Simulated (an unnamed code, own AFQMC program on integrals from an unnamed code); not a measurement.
# NbCN2H7O2 (singlet): AFQMC on the coupled-cluster ladder, def2-SVP, part 2 of 2

unnamed code, Gaussian basis, and an in-house AFQMC program on its integrals; all values are calculated; def2-SVP, frozen cores. The steps go on from the part before.

**9. wB97M-V (unrestricted)**

File in.yaml:

```yaml
crystal:
  periodic: [false, false, false]
  atoms:
    - {symbol: C, position_ang: [-0.137727, -1.906732, 1.497146]}
    - {symbol: O, position_ang: [-0.387500, -0.662782, 0.937291]}
    - {symbol: Nb, position_ang: [0.076622, 0.732228, -0.255940]}
    - {symbol: N, position_ang: [1.661636, 0.479231, -0.954661]}
    - {symbol: N, position_ang: [-1.136883, 0.744575, -1.817333]}
    - {symbol: O, position_ang: [-0.013371, 2.397911, 0.678036]}
    - {symbol: H, position_ang: [0.882773, -2.262337, 1.266478]}
    - {symbol: H, position_ang: [-0.855014, -2.656124, 1.117085]}
    - {symbol: H, position_ang: [-0.245408, -1.862119, 2.595392]}
    - {symbol: H, position_ang: [2.610752, 0.299359, -1.265465]}
    - {symbol: H, position_ang: [-2.141096, 0.891501, -1.738044]}
    - {symbol: H, position_ang: [-0.882440, 0.627234, -2.792442]}
    - {symbol: H, position_ang: [0.588158, 3.143155, 0.747155]}
basis:
  gaussian: {orbitals: def2-SVP}
magnetization: {spin_polarized: true, initial_magnetization: 0}
hamiltonian: {xc: {name: wB97M-V}}
output: {orbitals: {seedname: orbitals}}
```

The run is started by

```
> dft run in.yaml --threads 1 --pin off --events-out ev --progress --plain --max-ram 5632MiB --backend cpu
```

The program printed, cut to the lines that bear on the results:

```text
Functional definition: wB97M-V
  name "wB97M-V"
  cite "Mardirossian & Head-Gordon, J. Chem. Phys. 144, 214110 (2016) doi:10.1063/1.4952647"
  cite "Becke, J. Chem. Phys. 107, 8554 (1997) doi:10.1063/1.475007"
  cite "Vydrov & Van Voorhis, J. Chem. Phys. 133, 244103 (2010) doi:10.1063/1.3521275"
  # Of w^i u^j: cxij and so on, Table III.
[...]
  gx(w, u) = 1 - cx + cx01*u + cx10*w
  gss(w, u) = css00 + css04*u^4 + css10*w + css20*w^2 + css43*w^4*u^3
  gos(w, u) = cos00 + cos10*w + (cos20 + cos21*u)*w^2 + (cos60 + cos61*u)*w^6
[...]
      + integral(e_c_pw_mod_opposite_spin*gos(b97_w_opposite, b97_u_opposite)) + vv10(b, c)
1382 factors; integrals over basis functions are off by at most 1.3e-3 eV
362 factors; integrals over basis functions are off by at most 9.3e-6 eV
[...]
mean field -9767.88713396 eV, -358.9632312613 hartree, gradient 2.5e-5 eV, S^2 0.000000; 0 other end points of the search recorded, 0 dependent functions left out
reference -9767.88722585 eV, -358.9632346383 hartree; 28, 28 occupied and 108, 108 virtual orbitals, 1382 factors
Total energy: -9767.88722585 eV, -358.9632346383 hartree
```

It took 33 s on 1 thread of AMD EPYC 7R13 (Zen 3), shared host; peak memory 3 GiB.

From the report: ⟨S²⟩ of the determinant 0.000 (pure singlet: 0.00).

**10. B2PLYP (unrestricted)**

Edit in.yaml of step 9 so:

```diff
@@ -19,3 +19,3 @@
 magnetization: {spin_polarized: true, initial_magnetization: 0}
-hamiltonian: {xc: {name: wB97M-V}}
-output: {orbitals: {seedname: orbitals}}
+hamiltonian: {xc: {name: B2PLYP}}
+correlation: {electrons: outside_noble_gas}
```

Same command.

The program printed, cut to the lines that bear on the results:

```text
Functional definition: B2PLYP
  name "B2PLYP"
  cite "Grimme, J. Chem. Phys. 124, 034108 (2006) doi:10.1063/1.2148954"
  cite "Becke, Phys. Rev. A 38, 3098 (1988) doi:10.1103/PhysRevA.38.3098"
  cite "Lee, Yang & Parr, Phys. Rev. B 37, 785 (1988) doi:10.1103/PhysRevB.37.785"
[...]
1382 factors; integrals over basis functions are off by at most 1.3e-3 eV
[...]
mean field -9751.44614576 eV, -358.3590360889 hartree, gradient 7.5e-6 eV, S^2 0.000000; 0 other end points of the search recorded, 0 dependent functions left out
9 core orbitals not correlated: weight in the atoms' cores, before any rotation towards them, 0.986 or more for the frozen orbitals, at most 0.007 for the correlated occupied ones
reference -9751.44636690 eV, -358.3590442159 hartree; 19, 19 occupied and 108, 108 virtual orbitals, 1382 factors
second order -35.87425252 eV of doubles, -0.00000000 eV of singles
Total energy: -9761.13241508 eV, -358.7149999211 hartree
```

It took 12 s on 1 thread of AMD EPYC 7R13 (Zen 3), shared host; peak memory 4.5 GiB.

From the report: ⟨S²⟩ of the determinant 0.000 (pure singlet: 0.00).

**11. Phaseless AFQMC, CISD trial on RHF**

It reads the integrals that the CCSD(T) run on this determinant wrote.

The run is started by

```
> afqmc ham --method phaseless --trial cisd --walkers 1100 --populations 20 --least-time 60 --time-step 0.005 --steps-per-block 50 --equilibration-blocks 40 --max-blocks 4000 --target-error 0.00037 --factor-cut 1e-05 --seed 4152 --release-times 0.24,0.48,0.8,1.2 --release-step 0.04 --release-every 5 --taylor-order 6
```

The program printed:

```text
orbitals 127  electrons 19 19  factors 1113 of 1382
reference energy -356.82809200 Eh
CCSD correlation -1.05828057 Eh in 14 cycles, weight of the determinant in the CISD state 0.7134
energy of the start -357.886361 Eh
 block  time / (1/Eh)  mean weight  energy / Eh
     1     0.250  0.9997  -357.829464
     2     0.500  0.9997  -357.858916
     3     0.750  1.0006  -357.885256
     4     1.000  1.0016  -357.902916
     5     1.250  1.0009  -357.912505
     6     1.500  1.0000  -357.906238
     7     1.750  0.9999  -357.921012
     8     2.000  1.0010  -357.918949
     9     2.250  0.9989  -357.935578
    10     2.500  1.0002  -357.933284
    11     2.750  1.0005  -357.926077
    16     4.000  1.0007  -357.932697
    21     5.250  1.0001  -357.942758
    26     6.500  0.9999  -357.930028
    31     7.750  1.0005  -357.932456
    36     9.000  0.9996  -357.942754
    41    10.250  0.9994  -357.926857
    46    11.500  1.0000  -357.939193
    51    12.750  1.0009  -357.933072
    56    14.000  1.0006  -357.933674
    61    15.250  1.0009  -357.927881
    66    16.500  0.9993  -357.934619
    71    17.750  1.0001  -357.937275
    76    19.000  0.9993  -357.945349
    81    20.250  0.9992  -357.933639
    86    21.500  0.9995  -357.922565
    91    22.750  1.0017  -357.934693
    96    24.000  1.0006  -357.935537
   101    25.250  1.0006  -357.931001
   106    26.500  0.9994  -357.928039
   111    27.750  0.9997  -357.928319
   116    29.000  1.0006  -357.932524
   121    30.250  1.0009  -357.933384
   126    31.500  1.0012  -357.924035
   131    32.750  1.0008  -357.936400
   136    34.000  1.0002  -357.924336
   141    35.250  0.9992  -357.939976
   146    36.500  1.0003  -357.933884
   151    37.750  1.0001  -357.942429
   156    39.000  0.9986  -357.938434
   161    40.250  1.0008  -357.927624
   166    41.500  0.9998  -357.925928
   171    42.750  1.0009  -357.933067
   176    44.000  1.0003  -357.932760
   181    45.250  1.0002  -357.923772
   186    46.500  1.0015  -357.930038
   191    47.750  1.0006  -357.926356
   196    49.000  0.9998  -357.923233
   201    50.250  0.9988  -357.933052
error from the spread of 20 populations
released: time / (1/Eh)  energy / Eh  error  mean overlap
  0.24  -357.932471  0.001398  0.9893
  0.48  -357.932847  0.001515  0.9825
  0.80  -357.931661  0.002330  0.9884
  1.20  -357.932868  0.002371  0.9650
energy -357.931956 +/- 0.000986 Eh
```

Energy -9739.8247 ± 0.0268 eV. Caveats: constraint bias not in the error; error above the target.

**12. Phaseless AFQMC, single-determinant trial on RHF**

It reads the integrals that the CCSD(T) run on this determinant wrote.

The run is started by

```
> afqmc ham --method phaseless --trial hf --walkers 1100 --populations 20 --least-time 40 --time-step 0.005 --steps-per-block 20 --equilibration-blocks 160 --max-blocks 4000 --target-error 0.00185 --factor-cut 1e-05 --seed 9323 --taylor-order 6
```

The program printed:

```text
orbitals 127  electrons 19 19  factors 1113 of 1382
reference energy -356.82809200 Eh
CCSD correlation -1.05828057 Eh in 14 cycles, weight of the determinant in the CISD state 0.7134
energy of the start -356.828092 Eh
 block  time / (1/Eh)  mean weight  energy / Eh
     1     0.100  1.0065  -357.139119
     2     0.200  1.0078  -357.354295
     3     0.300  1.0069  -357.504908
     4     0.400  1.0081  -357.606641
     5     0.500  1.0062  -357.666603
     6     0.600  1.0043  -357.719919
     7     0.700  1.0047  -357.764235
     8     0.800  1.0034  -357.789092
     9     0.900  1.0027  -357.821267
    10     1.000  1.0024  -357.828009
    14     1.400  1.0026  -357.857305
    27     2.700  1.0015  -357.926041
    40     4.000  0.9992  -357.918990
    53     5.300  1.0004  -357.972782
    66     6.600  0.9983  -357.926912
    79     7.900  1.0011  -357.919186
    92     9.200  1.0013  -357.949987
   105    10.500  1.0008  -357.963271
   118    11.800  0.9989  -357.951341
   131    13.100  1.0001  -357.969888
   144    14.400  0.9983  -357.925060
   157    15.700  1.0004  -357.933259
   170    17.000  0.9998  -357.933435
   183    18.300  0.9992  -357.946093
   196    19.600  0.9998  -357.919739
   209    20.900  1.0015  -357.980450
   222    22.200  0.9998  -357.952858
   235    23.500  1.0004  -357.927454
   248    24.800  1.0007  -357.927560
   261    26.100  0.9997  -357.951470
   274    27.400  0.9996  -357.947573
   287    28.700  0.9995  -357.936125
   300    30.000  1.0001  -357.942760
   313    31.300  0.9985  -357.930812
   326    32.600  0.9973  -357.926355
   339    33.900  1.0018  -357.947611
   352    35.200  1.0000  -357.960667
   365    36.500  1.0010  -357.923526
   378    37.800  0.9990  -357.957629
   391    39.100  1.0016  -357.952599
   404    40.400  0.9999  -357.954159
   417    41.700  0.9988  -357.907825
   430    43.000  1.0005  -357.961947
   443    44.300  1.0017  -357.957057
   456    45.600  0.9990  -357.912234
   469    46.900  1.0007  -357.925899
   482    48.200  1.0016  -357.951655
   495    49.500  0.9988  -357.975830
   508    50.800  1.0005  -357.968757
   521    52.100  1.0018  -357.948333
   534    53.400  1.0019  -357.940959
   547    54.700  0.9993  -357.932828
error from the spread of 20 populations
energy -357.944656 +/- 0.003090 Eh
```

Hardware: 1 × NVIDIA H100 80GB HBM3 with 2 threads of AMD EPYC 7R13 (Zen 3), shared host.

Energy -9740.1703 ± 0.0841 eV. Caveats: constraint bias not in the error; error above the target.

**13. UHF**

Edit in.yaml of step 10 so:

```diff
@@ -19,3 +19,3 @@
 magnetization: {spin_polarized: true, initial_magnetization: 0}
-hamiltonian: {xc: {name: B2PLYP}}
-correlation: {electrons: outside_noble_gas}
+hamiltonian: {xc: hf}
+output: {orbitals: {seedname: orbitals}}
```

The run is started by

```
> dft run in.yaml --threads 1 --pin off --events-out ev --progress --plain --max-ram 16896MiB --backend cuda --devices 0, --max-vram 18GiB
```

The program printed:

```text
Functional definition: HF
  name "HF"
  cite "Fock, Z. Phys. 61, 126 (1930) doi:10.1007/BF01340294"
  parent pbe
  exchange = exact_x
  correlation = 0
1382 factors; integrals over basis functions are off by at most 1.3e-3 eV
mean field evaluation 1: about -9700.2077 eV, gradient 4.8e1 eV
mean field evaluation 2: about -9700.3894 eV, gradient 4.8e1 eV
mean field evaluation 4: about -9709.4775 eV, gradient 7.7e0 eV
mean field evaluation 8: about -9709.7846 eV, gradient 6.5e-1 eV
mean field evaluation 16: about -9693.5433 eV, gradient 6.1e1 eV
mean field evaluation 32: about -9709.4797 eV, gradient 1.8e0 eV
mean field -9709.78703487 eV, -356.8280920016 hartree, gradient 5.8e-5 eV, S^2 0.000000; 0 other end points of the search recorded, 0 dependent functions left out
reference -9709.78703487 eV, -356.8280920016 hartree; 28, 28 occupied and 108, 108 virtual orbitals, 1382 factors
Total energy: -9709.78703487 eV, -356.8280920016 hartree
```

Wall time 3.2 s (1 × NVIDIA H100 80GB HBM3 with 1 thread of AMD EPYC 7R13 (Zen 3), shared host); peak host memory 4.5 GiB.

From the report: ⟨S²⟩ of the determinant 0.000 (pure singlet: 0.00).

**14. AFQMC on the ladder**

On the RHF determinant, counted from CCSD(T) (a yardstick, not exact):

| level | energy (eV) | from CCSD(T) (kJ/mol) | statistical error (kJ/mol) |
| --- | --- | --- | --- |
| HF | -9709.7870 | +2887.7 |  |
| MP2 | -9738.2274 | +143.6 |  |
| CCSD | -9738.5843 | +109.1 |  |
| CCSD(T) | -9739.7154 | 0.0 |  |
| Phaseless AFQMC, CISD trial, step 0.005, 1100 walkers | -9739.8247 | -10.5 | 2.6 |
| Phaseless AFQMC, single-determinant trial, step 0.005, 1100 walkers | -9740.1703 | -43.9 | 8.1 |

The functionals' totals stand on their own zeros and serve differences with other points: PBE -9765.277 eV; r2SCAN -9770.357 eV; PBE0 -9764.188 eV; B3LYP -9774.333 eV; wB97M-V -9767.887 eV; B2PLYP -9761.132 eV.

**15. Results**

This closing draws on all 2 parts.

| quantity | value |
| --- | --- |
| Phaseless AFQMC, CISD trial on RHF from CCSD(T) | -10.5 ± 2.6 kJ/mol |
| Phaseless AFQMC, single-determinant trial on RHF from CCSD(T) | -43.9 ± 8.1 kJ/mol |

What this shows: On RHF the phaseless walk with the CISD trial lies -10.5 kJ/mol from CCSD(T), 4 times its error bar. A single-determinant trial moves the result by -33.3 kJ/mol. Error bars are statistical and leave out the constraint, the time step and what remains of the start. Nb carries a core potential, and spin-orbit coupling is left out.
